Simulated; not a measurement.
# C6H7Ga: single points with varied inputs

Aim: run C6H7Ga under a spread of inputs, and see what each costs and gives.

Computed with an electronic-structure code, Gaussian basis. Level: the settings change from run to run.

### Step 1. The geometry

The geometry comes from an earlier relaxation with PBE0-D4 in a triple-zeta def2 set; it is a stationary point, not always the lowest conformer.

SMILES `[GaH2][c]1ccccc1`, 14 atoms, charge 0, spin multiplicity 1.

Atoms are counted from 1 here; the program's logs count them from 0.

Bond lengths: Ga1–C2 1.951 Å, Ga1–H8 1.570 Å, Ga1–H9 1.571 Å, C2–C3 1.398 Å, C2–C7 1.398 Å, C3–C4 1.387 Å, C3–H10 1.086 Å, C4–C5 1.388 Å, C4–H11 1.084 Å, C5–C6 1.388 Å, C5–H12 1.084 Å, C6–C7 1.387 Å, C6–H13 1.084 Å, C7–H14 1.086 Å. Angles: C2–Ga1–H8 119.3°, C2–Ga1–H9 119.1°, H8–Ga1–H9 121.6°, Ga1–C2–C3 121.1°, Ga1–C2–C7 120.9°, C3–C2–C7 117.9°, C2–C3–C4 121.2°, C2–C3–H10 119.8°, C4–C3–H10 119.0°, C3–C4–C5 119.8°, C3–C4–H11 120.1°, C5–C4–H11 120.0°, C4–C5–C6 120.0°, C4–C5–H12 120.0°, C6–C5–H12 120.0°, C5–C6–C7 119.8°, C5–C6–H13 120.0°, C7–C6–H13 120.1° and more.

### Step 2. r2SCAN50/STO-3G

Options: a grid of angular degree 47, high accuracy.

File in.yaml:

```yaml
crystal:
  periodic: [false, false, false]
  atoms:
    - {symbol: Ga, position_ang: [-0.237020, -1.746490, 2.059703]}
    - {symbol: C, position_ang: [-0.065631, -0.490903, 0.576611]}
    - {symbol: C, position_ang: [0.533721, -0.872150, -0.627827]}
    - {symbol: C, position_ang: [0.655793, 0.019378, -1.682972]}
    - {symbol: C, position_ang: [0.178002, 1.315488, -1.550745]}
    - {symbol: C, position_ang: [-0.420400, 1.716972, -0.364904]}
    - {symbol: C, position_ang: [-0.539310, 0.820153, 0.686096]}
    - {symbol: H, position_ang: [0.310494, -3.209238, 1.895483]}
    - {symbol: H, position_ang: [-0.920337, -1.267765, 3.390322]}
    - {symbol: H, position_ang: [0.912596, -1.883207, -0.745442]}
    - {symbol: H, position_ang: [1.123441, -0.294807, -2.609569]}
    - {symbol: H, position_ang: [0.272455, 2.014737, -2.374186]}
    - {symbol: H, position_ang: [-0.793897, 2.729724, -0.260926]}
    - {symbol: H, position_ang: [-1.009916, 1.148117, 1.608377]}
basis:
  gaussian: {orbitals: STO-3G, final_grid: {core_spheres: 20, valence_spheres: 16, degree: 47}}
hamiltonian: {xc: {name: r2SCAN50}}
accuracy: high
```

Command:

```bash
$ dft run in.yaml --threads 4 --pin off --events-out ev --progress --plain --max-ram 11315MiB
```

Output:

```text
Functional definition: r2SCAN50
  name "r2SCAN50"
  cite "Bursch, Neugebauer, Ehlert & Grimme, J. Chem. Phys. 156, 134105 (2022) doi:10.1063/5.0086040"
  cite "Furness, Kaplan, Ning, Perdew & Sun, J. Phys. Chem. Lett. 11, 8208 (2020) doi:10.1021/acs.jpclett.0c02405"
  cite "Furness, Kaplan, Ning, Perdew & Sun, J. Phys. Chem. Lett. 11, 9248 (2020) doi:10.1021/acs.jpclett.0c03077"
  parent r2scan
  parameter a = 0.5
  parameter k0 = 0.174
  parameter k1 = 0.065
  parameter a1 = 4.9479
  exchange = (1 - a)*r2scan_x(k0 = k0, k1 = k1, a1 = a1) + a*exact_x
  correlation = r2scan_c
1110 factors; integrals over basis functions are off by at most 3.3e-8 eV
mean field evaluation 1: about -57408.3282 eV, gradient 4.6e2 eV
mean field evaluation 2: about -57473.8580 eV, gradient 2.1e2 eV
mean field evaluation 4: about -57968.9693 eV, gradient 7.8e1 eV
mean field evaluation 8: about -58013.7688 eV, gradient 4.3e1 eV
mean field evaluation 16: about -58019.5505 eV, gradient 2.8e0 eV
mean field evaluation 32: about -58019.6564 eV, gradient 4.8e-5 eV
mean field evaluation 64: about -58019.5975 eV, gradient 2.6e0 eV
mean field -58019.65644613 eV, -2132.1830472595 hartree, gradient 3.4e-8 eV, S^2 0.000000; 6 other end points of the search recorded, 0 dependent functions left out
reference -58019.65644651 eV, -2132.1830472736 hartree; 37, 37 occupied and 18, 18 virtual orbitals, 1110 factors
Total energy: -58019.65644651 eV, -2132.1830472736 hartree
```

Run time: 12 s. Hardware: 4 threads of Arm Neoverse V1, shared host.

### Step 3. B3LYP/aug-cc-pVTZ

Set apart from the defaults: atoms shaken by 0.08 Å, density fitting with def2-universal-jkfit, finite nuclei.

File in.yaml:

```yaml
crystal:
  periodic: [false, false, false]
  atoms:
    - {symbol: Ga, position_ang: [-0.301600, -1.694283, 2.052807]}
    - {symbol: C, position_ang: [-0.198496, -0.612777, 0.690597]}
    - {symbol: C, position_ang: [0.524208, -0.838204, -0.557868]}
    - {symbol: C, position_ang: [0.626215, -0.003132, -1.698515]}
    - {symbol: C, position_ang: [0.236149, 1.279680, -1.550037]}
    - {symbol: C, position_ang: [-0.376499, 1.680199, -0.444424]}
    - {symbol: C, position_ang: [-0.572775, 0.741164, 0.725770]}
    - {symbol: H, position_ang: [0.214494, -3.221832, 1.865327]}
    - {symbol: H, position_ang: [-0.884521, -1.152935, 3.437473]}
    - {symbol: H, position_ang: [0.961623, -1.926194, -0.637348]}
    - {symbol: H, position_ang: [1.105975, -0.285721, -2.581062]}
    - {symbol: H, position_ang: [0.347341, 2.015683, -2.292841]}
    - {symbol: H, position_ang: [-0.746097, 2.709854, -0.276980]}
    - {symbol: H, position_ang: [-1.071686, 1.180712, 1.610651]}
basis:
  gaussian: {orbitals: aug-cc-pVTZ, fitting: {mean_field: def2-universal-jkfit}, nuclear_model: gaussian}
hamiltonian: {xc: {name: B3LYP}}
```

Launched as before.

Output (excerpt; [...] marks lines left out):

```text
Functional definition: B3LYP
  name "B3LYP"
  cite "Stephens, Devlin, Chabalowski & Frisch, J. Phys. Chem. 98, 11623 (1994) doi:10.1021/j100096a001"
  cite "Becke, Phys. Rev. A 38, 3098 (1988) doi:10.1103/PhysRevA.38.3098"
  cite "Lee, Yang & Parr, Phys. Rev. B 37, 785 (1988) doi:10.1103/PhysRevB.37.785"
  cite "Vosko, Wilk & Nusair, Can. J. Phys. 58, 1200 (1980) doi:10.1139/p80-159"
[...]
842 factors; integrals over basis functions are off by at most 1.2e0 eV
[...]
mean field -58716.60682662 eV, -2157.7955013327 hartree, gradient 2.2e-5 eV, S^2 0.000000; 0 other end points of the search recorded, 0 dependent functions left out
reference -58716.60720704 eV, -2157.7955153129 hartree; 37, 37 occupied and 459, 459 virtual orbitals, 842 factors
Total energy: -58716.60720704 eV, -2157.7955153129 hartree
```

It took 16 s on 4 threads of Arm Neoverse V1, shared host; peak memory 1.5 GiB.

### Step 4. wB97X-V/x2c-TZVPPall

File in.yaml:

```yaml
crystal:
  periodic: [false, false, false]
  atoms:
    - {symbol: Ga, position_ang: [-0.237020, -1.746490, 2.059703]}
    - {symbol: C, position_ang: [-0.065631, -0.490903, 0.576611]}
    - {symbol: C, position_ang: [0.533721, -0.872150, -0.627827]}
    - {symbol: C, position_ang: [0.655793, 0.019378, -1.682972]}
    - {symbol: C, position_ang: [0.178002, 1.315488, -1.550745]}
    - {symbol: C, position_ang: [-0.420400, 1.716972, -0.364904]}
    - {symbol: C, position_ang: [-0.539310, 0.820153, 0.686096]}
    - {symbol: H, position_ang: [0.310494, -3.209238, 1.895483]}
    - {symbol: H, position_ang: [-0.920337, -1.267765, 3.390322]}
    - {symbol: H, position_ang: [0.912596, -1.883207, -0.745442]}
    - {symbol: H, position_ang: [1.123441, -0.294807, -2.609569]}
    - {symbol: H, position_ang: [0.272455, 2.014737, -2.374186]}
    - {symbol: H, position_ang: [-0.793897, 2.729724, -0.260926]}
    - {symbol: H, position_ang: [-1.009916, 1.148117, 1.608377]}
basis:
  gaussian: {orbitals: x2c-TZVPPall}
hamiltonian: {xc: {name: wB97X-V}}
```

Same command.

Output (excerpt; [...] marks lines left out):

```text
Functional definition: wB97X-V
  name "wB97X-V"
  cite "Mardirossian & Head-Gordon, Phys. Chem. Chem. Phys. 16, 9904 (2014) doi:10.1039/C3CP54374A"
  cite "Becke, J. Chem. Phys. 107, 8554 (1997) doi:10.1063/1.475007"
  cite "Vydrov & Van Voorhis, J. Chem. Phys. 133, 244103 (2010) doi:10.1063/1.3521275"
[...]
      + integral(e_c_pw_opposite_spin*poly(b97_u_opposite, cos0, cos1)) + vv10(b, c)
1893 factors; their error is unknown
461 factors; integrals over basis functions are off by at most 9.2e-6 eV
[...]
mean field -59229.42504325 eV, -2176.6412231932 hartree, gradient 2.9e-5 eV, S^2 0.000000; 0 other end points of the search recorded, 0 dependent functions left out
reference -59229.42504080 eV, -2176.6412231031 hartree; 37, 37 occupied and 295, 295 virtual orbitals, 1893 factors
Total energy: -59229.42504080 eV, -2176.6412231031 hartree
Relativity: scalar
```

Run time: 15 s. Hardware: 4 threads of Arm Neoverse V1, shared host; peak memory 1.2 GiB.

### Step 5. revPBE0/def2-TZVP

This run has charge +1, multiplicity 2, atoms shaken by 0.15 Å, a grid of angular degree 11, D3(BJ) dispersion, high accuracy.

File in.yaml:

```yaml
crystal:
  periodic: [false, false, false]
  atoms:
    - {symbol: Ga, position_ang: [-0.263877, -1.751801, 2.251774]}
    - {symbol: C, position_ang: [-0.201645, -0.410140, 0.603243]}
    - {symbol: C, position_ang: [0.535101, -0.860992, -0.362815]}
    - {symbol: C, position_ang: [0.710709, -0.056294, -1.752646]}
    - {symbol: C, position_ang: [0.303048, 1.503169, -1.508879]}
    - {symbol: C, position_ang: [-0.402145, 1.894711, -0.460937]}
    - {symbol: C, position_ang: [-0.426962, 1.057378, 0.760131]}
    - {symbol: H, position_ang: [0.182572, -2.857623, 1.953256]}
    - {symbol: H, position_ang: [-1.191477, -1.590455, 3.208931]}
    - {symbol: H, position_ang: [0.894271, -2.153340, -0.794449]}
    - {symbol: H, position_ang: [1.055995, -0.113174, -2.349966]}
    - {symbol: H, position_ang: [0.298136, 1.985779, -2.483492]}
    - {symbol: H, position_ang: [-0.717969, 2.657496, -0.450897]}
    - {symbol: H, position_ang: [-1.147051, 1.087635, 1.516488]}
basis:
  gaussian: {orbitals: def2-TZVP, final_grid: {core_spheres: 5, valence_spheres: 4, degree: 11}}
total_charge: 1
magnetization: {spin_polarized: true, initial_magnetization: 1}
hamiltonian: {xc: {name: revPBE0}, dispersion: d3bj}
accuracy: high
```

Launched as before.

Output (excerpt; [...] marks lines left out):

```text
Functional definition: revPBE0
  name "revPBE0"
  cite "Zhang & Yang, Phys. Rev. Lett. 80, 890 (1998) doi:10.1103/PhysRevLett.80.890"
  cite "Adamo & Barone, J. Chem. Phys. 110, 6158 (1999) doi:10.1063/1.478522"
  cite "Perdew, Burke & Ernzerhof, Phys. Rev. Lett. 77, 3865 (1996) doi:10.1103/PhysRevLett.77.3865"
[...]
4996 factors; integrals over basis functions are off by at most 2.4e-8 eV
[...]
mean field -58685.79677455 eV, -2156.6632528028 hartree, gradient 6.3e-8 eV, S^2 0.786343; 2 other end points of the search recorded, 0 dependent functions left out
reference -58685.79677811 eV, -2156.6632529338 hartree; 37, 36 occupied and 239, 240 virtual orbitals, 4996 factors
Total energy: -58686.62501287 eV, -2156.6936899997 hartree
```

Run time: 34 s. Hardware: 4 threads of Arm Neoverse V1, shared host; peak memory 2.8 GiB.

⟨S²⟩ 0.786.

### Step 6. B2PLYP/aug-cc-pVDZ

Set apart from the defaults: atoms shaken by 0.08 Å, relativity set to scalar.

File in.yaml:

```yaml
crystal:
  periodic: [false, false, false]
  atoms:
    - {symbol: Ga, position_ang: [-0.274067, -1.778447, 2.267830]}
    - {symbol: C, position_ang: [-0.017992, -0.542847, 0.556914]}
    - {symbol: C, position_ang: [0.434475, -0.901710, -0.619047]}
    - {symbol: C, position_ang: [0.719723, -0.039321, -1.663546]}
    - {symbol: C, position_ang: [0.162937, 1.405892, -1.530137]}
    - {symbol: C, position_ang: [-0.408816, 1.840269, -0.385821]}
    - {symbol: C, position_ang: [-0.775260, 0.733532, 0.755570]}
    - {symbol: H, position_ang: [0.475105, -3.244271, 1.919369]}
    - {symbol: H, position_ang: [-0.813748, -1.185468, 3.399596]}
    - {symbol: H, position_ang: [1.010107, -1.718058, -0.827251]}
    - {symbol: H, position_ang: [1.055316, -0.391978, -2.576177]}
    - {symbol: H, position_ang: [0.170318, 2.023765, -2.406622]}
    - {symbol: H, position_ang: [-0.716794, 2.718143, -0.309311]}
    - {symbol: H, position_ang: [-0.890868, 1.110382, 1.619215]}
basis:
  gaussian: {orbitals: aug-cc-pVDZ}
hamiltonian: {xc: {name: B2PLYP}, pseudopotentials: {relativity: scalar}}
output: {forces: true}
```

Launched as before.

Output (excerpt; [...] marks lines left out):

```text
Functional definition: B2PLYP
  name "B2PLYP"
  cite "Grimme, J. Chem. Phys. 124, 034108 (2006) doi:10.1063/1.2148954"
  cite "Becke, Phys. Rev. A 38, 3098 (1988) doi:10.1103/PhysRevA.38.3098"
  cite "Lee, Yang & Parr, Phys. Rev. B 37, 785 (1988) doi:10.1103/PhysRevB.37.785"
[...]
2434 factors; integrals over basis functions are off by at most 4.3e-4 eV
[...]
mean field -59094.31163736 eV, -2171.6758971098 hartree, gradient 3.4e-6 eV, S^2 0.000000; 0 other end points of the search recorded, 0 dependent functions left out
15 core orbitals not correlated: weight in the atoms' cores, before any rotation towards them, 1.000 or more for the frozen orbitals, at most 0.000 for the correlated occupied ones
reference -59094.31189847 eV, -2171.6759067056 hartree; 22, 22 occupied and 200, 200 virtual orbitals, 2434 factors
second order -31.27863247 eV of doubles, -0.00000000 eV of singles
[...]
Atom 4 at     0.162937     1.405892    -1.530137 Å, force     1.804524    -4.150082    -1.291987 eV/Å
Atom 5 at    -0.408816     1.840269    -0.385821 Å, force     0.608512   -11.208955     2.835316 eV/Å
Atom 6 at    -0.775260     0.733532     0.755570 Å, force     6.158840    -1.515973   -10.554123 eV/Å
Atom 7 at     0.475105    -3.244271     1.919369 Å, force    -0.777068     0.988840     0.606017 eV/Å
Atom 8 at    -0.813748    -1.185468     3.399596 Å, force    -1.435650     1.225718     2.876000 eV/Å
Atom 9 at     1.010107    -1.718058    -0.827251 Å, force     0.995317    -3.582045     0.309696 eV/Å
Atom 10 at     1.055316    -0.391978    -2.576177 Å, force     1.066607    -0.563520    -1.963364 eV/Å
Atom 11 at     0.170318     2.023765    -2.406622 Å, force     0.493433     0.630177    -0.486375 eV/Å
Atom 12 at    -0.716794     2.718143    -0.309311 Å, force    -3.089775     8.314559     0.936413 eV/Å
Atom 13 at    -0.890868     1.110382     1.619215 Å, force    -1.733571     2.609326     7.042490 eV/Å
Dipole moment:    -0.050985     0.062542     0.076318 e Å
```

Wall time 37 s (4 threads of Arm Neoverse V1, shared host); peak memory 1.1 GiB.

Largest force 12.313 eV/Å, dipole 0.53 D.

(Continued in part 2 of 2.)
